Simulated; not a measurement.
# ZnSnSb2: a listed cell, distorted in several ways

Aim: see how energy, forces, stress and gap of ZnSnSb2 answer to moves of single atoms, random distortions. Nothing is relaxed unless a step says so.

Computed with an electronic-structure code (DFT PBE, scalar-relativistic, plane waves, PAW, unless a step's input says otherwise).

**1. The starting structure**

The structure is tetragonal, space group P-4m2 (No. 115). The conventional cell has a = 4.486 Å, b = 4.486 Å, c = 6.276 Å, α = 90.00°, β = 90.00°, γ = 90.00°. Zn (site symmetry -4m2) is surrounded by 4 Sb at 2.64 Å. Sn (site symmetry -4m2) has 4 Sb at 2.84 Å as nearest neighbours. Sb (site symmetry 2mm) has 2 Zn at 2.64 Å and 2 Sn at 2.84 Å as nearest neighbours.

Coordinates:

```
Zn Sn Sb
1.0
     4.48564    0.00000    0.00000
     0.00000    4.48564    0.00000
     0.00000    0.00000    6.27554
Zn Sn Sb
1 1 2
Direct
  0.00000 0.00000 0.00000
  0.50000 0.50000 0.50000
  0.00000 0.50000 0.22240
  0.50000 0.00000 0.77760
```

The structure comes from the Materials Project (structure only).

**2. Random moves and strain, cell strained**

The change: strain xx, yy, zz, yz, xz, xy = +2.0, +2.0, +3.5, +0.2, +0.4, -0.2 %; atoms moved by 0.25 Å root mean square, at most 0.33 Å.

Contents of input.yaml:

```yaml
crystal:
  lattice:
    - [4.5756260492, -0.0104515506, 0.0191088436]
    - [-0.0104515506, 4.5760297572, 0.0099581297]
    - [0.02673381, 0.0139317038, 6.4958765384]
  atoms:
    - { symbol: Zn, position: [-0.0172773407, -0.0551180607, -0.0321390554] }
    - { symbol: Sn, position: [0.4874109493, 0.4855873539, 0.4887053585] }
    - { symbol: Sb, position: [0.0284418467, 0.5378518667, 0.2627393766] }
    - { symbol: Sb, position: [0.5014245446, 0.0316788401, 0.7806927268] }
basis:
  ecutwfc: 420
kpoints:
  mp_grid: { grid: [8, 8, 6] }
hamiltonian:
  xc: pbe
scf:
  occupations: { method: gaussian, width: 0.1 }
output:
  forces: true
  stress: true
  eigenvalues: true
```

The program printed, cut to the lines that bear on the results:

```text
Warning: RAYON_NUM_THREADS=1 ignored (pool sized by the plan → 1); use --threads N
[...]
Pseudopotentials: kind: paw
Pseudopotential: Zn, paw, valence charge 12, recommended cutoff 420 eV (normal), Zn.paw
Pseudopotential: Sn, paw, valence charge 14, recommended cutoff 420 eV (normal), Sn.paw
Pseudopotential: Sb, paw, valence charge 15, recommended cutoff 420 eV (normal), Sb.paw
Functional definition: PBE
[...]
Crystal: 4 atoms, lattice volume = 136.008 Å³
Basis set: ecut = 420 eV, 2687 PW (Γ), exchange–correlation on 64×64×90 points (8 copies of the dense FFT grid, shifted against one another)
Bands: 34, of which v1, the nominal top of the filled ones, is band 28 counted from 1 (27 counted from 0)
Symmetry: 1 space group operations
Space group: P1 (ITA 1), of the structure as read, at distance tolerance 5.1e-5 Å
k-points: 196 of 384 (time reversal used)
[...]
SCF iter   1: F=—  HF=-22311.585717 eV  |F-HF|=—  |Δ(HF+E_count)|=         —  Δρ=1.46e-3  dr2=5.41e-3  ethr=1.77e-3  ⟨swp⟩=7.2  Hψ=30043  notcnv=0
[...]
SCF iter   7: F=-22311.583970 eV  HF=-22311.583970 eV  |F-HF|=4.15e-8  |Δ(HF+E_count)|=   3.30e-7  Δρ=4.79e-6  dr2=2.30e-8  ethr=1.79e-10  ⟨swp⟩=10.3  Hψ=31183  notcnv=0
[...]
SCF converged after 7 iterations
Free energy (F): -22311.583970 eV
[...]
E sigma→0 (E₀):  -22311.581914 eV
Entropy (-TS):   -0.004112 eV (-1.028 meV/atom)
Fermi energy:    6.739079 eV
[...]
--- Forces (eV/Å), atoms counted from 1 ---
  atom   1  Zn     0.61768649     0.52907030     0.53938075
  atom   2  Sn     1.84371019     0.77310988     1.60733626
  atom   3  Sb    -1.90348617    -0.46741459    -1.94077252
  atom   4  Sb    -0.55791071    -0.83477015    -0.20595952
[...]
--- Stress (GPa, compression-positive) ---
        3.906265      -0.414231       2.925329
       -0.414231      -1.661593      -1.565651
        2.925329      -1.565652       1.086485
  P = ⅓ Tr σ = 1.1104 GPa (11.104 kbar)
--- Band table (eV; the first three rows and the last of 196) ---
[...]
```

Wall time 85 s (1 thread of an Arm CPU, shared host); peak memory 0.84 GiB.

Sizes of the forces (eV/Å): Zn1 0.98, Sn2 2.57, Sb3 2.76, Sb4 1.02.

**3. Random moves and strain, cell strained**

The change: strain xx, yy, zz, yz, xz, xy = -1.0, +0.7, +4.3, +1.2, +0.2, -0.1 %; atoms moved by 0.10 Å root mean square, at most 0.12 Å.

Contents of input.yaml:

```yaml
crystal:
  lattice:
    - [4.4386344806, -0.0051584906, 0.0105861199]
    - [-0.0051584906, 4.5189275087, 0.0524371787]
    - [0.0148102797, 0.0733610889, 6.5483400716]
  atoms:
    - { symbol: Zn, position: [-0.0144349395, 0.0223669108, 0.0055883617] }
    - { symbol: Sn, position: [0.4934390692, 0.4832955982, 0.4930938239] }
    - { symbol: Sb, position: [0.0143569128, 0.4810016133, 0.2213102874] }
    - { symbol: Sb, position: [0.5066389575, 0.013338107, 0.780007527] }
basis:
  ecutwfc: 420
kpoints:
  mp_grid: { grid: [8, 8, 6] }
hamiltonian:
  xc: pbe
scf:
  occupations: { method: gaussian, width: 0.1 }
output:
  forces: true
  stress: true
  eigenvalues: true
```

The program printed:

```text
Warning: RAYON_NUM_THREADS=1 ignored (pool sized by the plan → 1); use --threads N
Engine: dft, aarch64-unknown-linux-gnu
[... 5 set-up lines as earlier in the session ...]
  parameter kappa = 0.804
  parameter beta = 0.06672455060314922
  exchange = pbe_x(kappa = kappa, mu = beta*pi^2/3)
  correlation = pbe_c(beta = beta)
Crystal: 4 atoms, lattice volume = 131.328 Å³
Basis set: ecut = 420 eV, 2579 PW (Γ), exchange–correlation on 60×64×90 points (8 copies of the dense FFT grid, shifted against one another)
Bands: 34, of which v1, the nominal top of the filled ones, is band 28 counted from 1 (27 counted from 0)
[... 2 set-up lines as earlier in the session ...]
k-points: 196 of 384 (time reversal used)
Non-local potential: Zn, projectors of the file, l = 0: 2, l = 1: 2, l = 2: 3, l = 3: 1
Non-local potential: Sn, projectors of the file, l = 0: 2, l = 1: 2, l = 2: 2, l = 3: 2
Non-local potential: Sb, projectors of the file, l = 0: 2, l = 1: 2, l = 2: 2, l = 3: 2
PAW form: soft (Blöchl's): semilocal exchange-correlation on the pseudo side does not see the compensation charge
PAW one-centre angular grid: Zn, 590 points (default); XC on 64 Gauss nodes
PAW one-centre angular grid: Sn, 590 points (default); XC on 64 Gauss nodes
PAW one-centre angular grid: Sb, 590 points (default); XC on 64 Gauss nodes
Initial density: superposition of atomic densities (neutral atoms: chi_scale 0, normalization atom), corrected by the library's trained network
Initial wavefunctions: pseudopotential atomic-orbital guess
Functional: x = pbe(κ = 0.804, μ = 0.2195149727645171), c = pbe(β = 0.06672455060314922)
SCF iter   1: F=—  HF=-22312.231283 eV  |F-HF|=—  |Δ(HF+E_count)|=         —  Δρ=1.49e-3  dr2=7.53e-3  ethr=1.77e-3  ⟨swp⟩=7.2  Hψ=30036  notcnv=0
preconditioner: auto → Kerker (q_TF=auto, 2.367 Å⁻¹)  [metal: Δε(μ)=0.081 eV  Ē_g=8.680 eV  σ=0.100 eV  W_gap=0.38  n_scr=30 (ndim 8)  ℏωp=16.5 eV  f_vac=0.098  D(μ)=0.32/eV (n_scr^D=0)]
SCF iter   2: F=—  HF=-22312.228660 eV  |F-HF|=—  |Δ(HF+E_count)|=   2.62e-3  Δρ=9.00e-4  dr2=4.13e-3  ethr=1.35e-5  ⟨swp⟩=2.2  Hψ=12034  notcnv=0
SCF iter   3: F=—  HF=-22312.228323 eV  |F-HF|=—  |Δ(HF+E_count)|=   3.37e-4  Δρ=5.80e-4  dr2=4.58e-4  ethr=7.37e-6  ⟨swp⟩=3.0  Hψ=11992  notcnv=0
SCF iter   4: F=—  HF=-22312.228170 eV  |F-HF|=—  |Δ(HF+E_count)|=   1.54e-4  Δρ=3.22e-4  dr2=1.26e-4  ethr=8.17e-7  ⟨swp⟩=2.9  Hψ=11767  notcnv=0
SCF iter   5: F=—  HF=-22312.228146 eV  |F-HF|=—  |Δ(HF+E_count)|=   2.37e-5  Δρ=1.60e-4  dr2=4.89e-5  ethr=2.25e-7  ⟨swp⟩=3.0  Hψ=11901  notcnv=0
SCF iter   6: F=—  HF=-22312.228148 eV  |F-HF|=—  |Δ(HF+E_count)|=   1.98e-6  Δρ=7.92e-5  dr2=1.71e-5  ethr=8.74e-8  ⟨swp⟩=2.0  Hψ=7723  notcnv=0
SCF iter   7: F=—  HF=-22312.228155 eV  |F-HF|=—  |Δ(HF+E_count)|=   6.83e-6  Δρ=2.97e-5  dr2=2.24e-6  ethr=3.05e-8  ⟨swp⟩=2.0  Hψ=8957  notcnv=0
SCF iter   8: F=—  HF=-22312.228155 eV  |F-HF|=—  |Δ(HF+E_count)|=   8.53e-7  Δρ=1.05e-5  dr2=3.49e-7  ethr=4.00e-9  ⟨swp⟩=2.0  Hψ=8958  notcnv=0
SCF iter   9: F=-22312.228156 eV  HF=-22312.228156 eV  |F-HF|=9.07e-9  |Δ(HF+E_count)|=   9.69e-8  Δρ=3.07e-6  dr2=3.84e-8  ethr=1.79e-10  ⟨swp⟩=10.0  Hψ=31333  notcnv=0
SCF 1 converged in 9 iterations: F = -22312.228156 eV  dr2 = 3.84e-8
SCF converged after 9 iterations
Free energy (F): -22312.228156 eV
Harris-Foulkes:  -22312.228156 eV  (|F-HF|=9.07e-9)
Internal energy: -22312.226441 eV  (E = F + TS)
E sigma→0 (E₀):  -22312.227298 eV
Entropy (-TS):   -0.001714 eV (-0.429 meV/atom)
Fermi energy:    7.046723 eV
--- Per-component energies (eV) ---
  E_band       = -544.301415
  E_kinetic    = 730.730643
  E_local      = -6862.699336  (includes V_loc(G=0)·N_el)
  E_nonlocal   = 1305.190480
  E_hartree    = 3181.949614
  E_xc         = -794.982289
  E_vxc        = -338.378222  (∫ρ·V_xc dr)
  E_paw        = -15115.948937  (= ΣΔE_a)
  E_vpaw       = -1743.043422  (= ΣTr[D̂ρ^β])
  E_aug_tail   = -0.000365  (compensation charges beyond the density's cutoff)
  E_ewald      = -4756.466253
  E_smearing   = -0.001714  (= −TS)
  E_closure    = -0.000000  (closes the sum)
  Σ components = -22312.228156   (vs F -22312.228156, Δ=0.00e0)
--- Forces (eV/Å), atoms counted from 1 ---
  atom   1  Zn     0.48475183    -0.83701614    -0.23961277
  atom   2  Sn     0.61561341     0.64043754     0.50345446
  atom   3  Sb    -0.57265233     0.94979170     0.02459371
  atom   4  Sb    -0.52771126    -0.75320758    -0.28844123
  max |Σ_I F_I| component: 5.83e-6 eV/Å
--- Stress (GPa, compression-positive) ---
        1.512178       0.167254       1.347189
        0.167254       0.129789      -0.533864
        1.347189      -0.533864      -0.446959
  P = ⅓ Tr σ = 0.3983 GPa (3.983 kbar)
--- Band table (eV; the first three rows and the last of 196) ---
  k-point 0: bands = ["-21.8188", "-21.8122", "-21.7315", "-21.7273", "-21.7222", "-21.7133", "-21.6933", "-21.6411", "-21.6255", "-21.6037", "-14.6917", "-14.6771", "-14.6715", "-14.6563", "-14.6560", "-3.9643", "-2.1652", "-0.1916", "-0.1028", "-0.1007", "-0.0041", "0.0523", "0.5007", "4.7230", "4.7697", "6.4673", "6.5691", "7.1173", "7.2351", "8.3899", "8.6083", "9.5123", "9.6247", "10.1034"]
  k-point 1: bands = ["-21.8188", "-21.8122", "-21.7315", "-21.7272", "-21.7222", "-21.7133", "-21.6933", "-21.6411", "-21.6255", "-21.6037", "-14.6917", "-14.6771", "-14.6715", "-14.6563", "-14.6560", "-3.8938", "-2.3605", "-0.2431", "-0.1154", "-0.0964", "-0.0093", "0.0062", "0.9107", "4.7769", "4.8549", "5.4917", "6.7784", "6.8705", "7.4561", "8.5089", "8.7984", "9.7910", "9.9680", "10.0983"]
  k-point 2: bands = ["-21.8188", "-21.8122", "-21.7316", "-21.7272", "-21.7221", "-21.7133", "-21.6933", "-21.6411", "-21.6255", "-21.6037", "-14.6917", "-14.6771", "-14.6715", "-14.6563", "-14.6560", "-3.6975", "-2.7656", "-0.2982", "-0.1210", "-0.0968", "-0.0211", "0.0001", "1.6775", "4.2938", "5.0910", "5.1799", "6.1930", "6.3442", "7.9030", "8.5475", "9.2860", "9.8524", "10.7631", "10.8133"]
  k-point 195: bands = ["-21.8188", "-21.8091", "-21.7326", "-21.7269", "-21.7198", "-21.7141", "-21.6909", "-21.6423", "-21.6264", "-21.6004", "-14.6894", "-14.6824", "-14.6663", "-14.6604", "-14.6538", "-2.1930", "-2.0403", "-0.3854", "-0.0884", "-0.0845", "0.0123", "0.1691", "0.2135", "2.1616", "3.4992", "4.1311", "4.1684", "4.7873", "9.0089", "9.9415", "10.2167", "10.8562", "11.4296", "11.4778"]
```

Wall time 93 s (1 thread of an Arm CPU, shared host); peak memory 0.82 GiB.

Sizes of the forces (eV/Å): Zn1 1.00, Sn2 1.02, Sb3 1.11, Sb4 0.96.

**4. One atom moved**

Against the listed cell: atom 4 (Sb) moved by 0.37 Å.

Contents of input.yaml:

```yaml
crystal:
  lattice:
    - [4.48564403, 0.0, 0.0]
    - [0.0, 4.48564403, 0.0]
    - [0.0, 0.0, 6.27554225]
  atoms:
    - { symbol: Zn, position: [0.0, 0.0, 0.0] }
    - { symbol: Sn, position: [0.5, 0.5, 0.5] }
    - { symbol: Sb, position: [0.0, 0.5, 0.22240342] }
    - { symbol: Sb, position: [0.5319173789, 0.0698272083, 0.8012423454] }
basis:
  ecutwfc: 420
kpoints:
  mp_grid: { grid: [8, 8, 6] }
hamiltonian:
  xc: pbe
scf:
  occupations: { method: gaussian, width: 0.1 }
output:
  forces: true
  stress: true
  eigenvalues: true
  populations: true
```

The program printed:

```text
Warning: RAYON_NUM_THREADS=1 ignored (pool sized by the plan → 1); use --threads N
[... 10 set-up lines as earlier in the session ...]
Crystal: 4 atoms, lattice volume = 126.270 Å³
Basis set: ecut = 420 eV, 2477 PW (Γ), exchange–correlation on 60×60×90 points (8 copies of the dense FFT grid, shifted against one another)
Bands: 34, of which v1, the nominal top of the filled ones, is band 28 counted from 1 (27 counted from 0)
[... 1 set-up line as earlier in the session ...]
Space group: P1 (ITA 1), of the structure as read, at distance tolerance 5.0e-5 Å
k-points: 196 of 384 (time reversal used)
[... 10 set-up lines as earlier in the session ...]
SCF iter   1: F=—  HF=-22312.040767 eV  |F-HF|=—  |Δ(HF+E_count)|=         —  Δρ=1.40e-3  dr2=3.90e-3  ethr=1.77e-3  ⟨swp⟩=7.4  Hψ=30404  notcnv=0
preconditioner: auto → Kerker (q_TF=auto, 2.383 Å⁻¹)  [metal: Δε(μ)=0.094 eV  Ē_g=8.840 eV  σ=0.100 eV  W_gap=0.49  n_scr=28 (ndim 8)  ℏωp=16.8 eV  f_vac=0.085  D(μ)=0.40/eV (n_scr^D=0)]
SCF iter   2: F=—  HF=-22312.038673 eV  |F-HF|=—  |Δ(HF+E_count)|=   2.09e-3  Δρ=8.22e-4  dr2=2.19e-3  ethr=6.96e-6  ⟨swp⟩=2.0  Hψ=13669  notcnv=0
SCF iter   3: F=—  HF=-22312.038650 eV  |F-HF|=—  |Δ(HF+E_count)|=   2.34e-5  Δρ=4.83e-4  dr2=5.27e-4  ethr=3.91e-6  ⟨swp⟩=3.0  Hψ=11911  notcnv=0
SCF iter   4: F=—  HF=-22312.038681 eV  |F-HF|=—  |Δ(HF+E_count)|=   3.08e-5  Δρ=3.41e-4  dr2=1.57e-4  ethr=9.41e-7  ⟨swp⟩=2.0  Hψ=8862  notcnv=0
SCF iter   5: F=—  HF=-22312.038664 eV  |F-HF|=—  |Δ(HF+E_count)|=   1.71e-5  Δρ=1.88e-4  dr2=7.34e-5  ethr=2.80e-7  ⟨swp⟩=2.0  Hψ=8759  notcnv=0
SCF iter   6: F=—  HF=-22312.038653 eV  |F-HF|=—  |Δ(HF+E_count)|=   1.04e-5  Δρ=9.11e-5  dr2=2.78e-5  ethr=1.31e-7  ⟨swp⟩=2.0  Hψ=7529  notcnv=0
SCF iter   7: F=—  HF=-22312.038658 eV  |F-HF|=—  |Δ(HF+E_count)|=   5.36e-6  Δρ=3.43e-5  dr2=3.50e-6  ethr=4.96e-8  ⟨swp⟩=2.0  Hψ=8927  notcnv=0
SCF iter   8: F=—  HF=-22312.038659 eV  |F-HF|=—  |Δ(HF+E_count)|=   7.09e-7  Δρ=1.26e-5  dr2=5.22e-7  ethr=6.26e-9  ⟨swp⟩=2.0  Hψ=8956  notcnv=0
```

Run time: 77 s. Hardware: 1 thread of an Arm CPU, shared host.

Time ran out before the run ended; nothing from it is used below.

**5. Results**

| step | case | energy (meV/atom) | pressure (GPa) | largest force (eV/Å) | gap on the mesh (eV) |
| --- | --- | --- | --- | --- | --- |
| 2 | random moves and strain, cell strained | +0.0 | 1.1 | 2.76 | 0.00 |
| 3 | random moves and strain, cell strained | -161.3 | 0.4 | 1.11 | 0.00 |
| 4 | one atom moved | timeout |  |  |  |

Energies are counted from step 2, with the smearing taken to zero. A gap of 0.00 means none on the mesh at this level.

What this shows: Among the distorted cells of the listed formula and level the largest force, 2.76 eV/Å, acts on Sb3 in step 2. The distorted cells of the listed formula and level show no gap on the mesh. Spin-orbit coupling is left out for Sb.
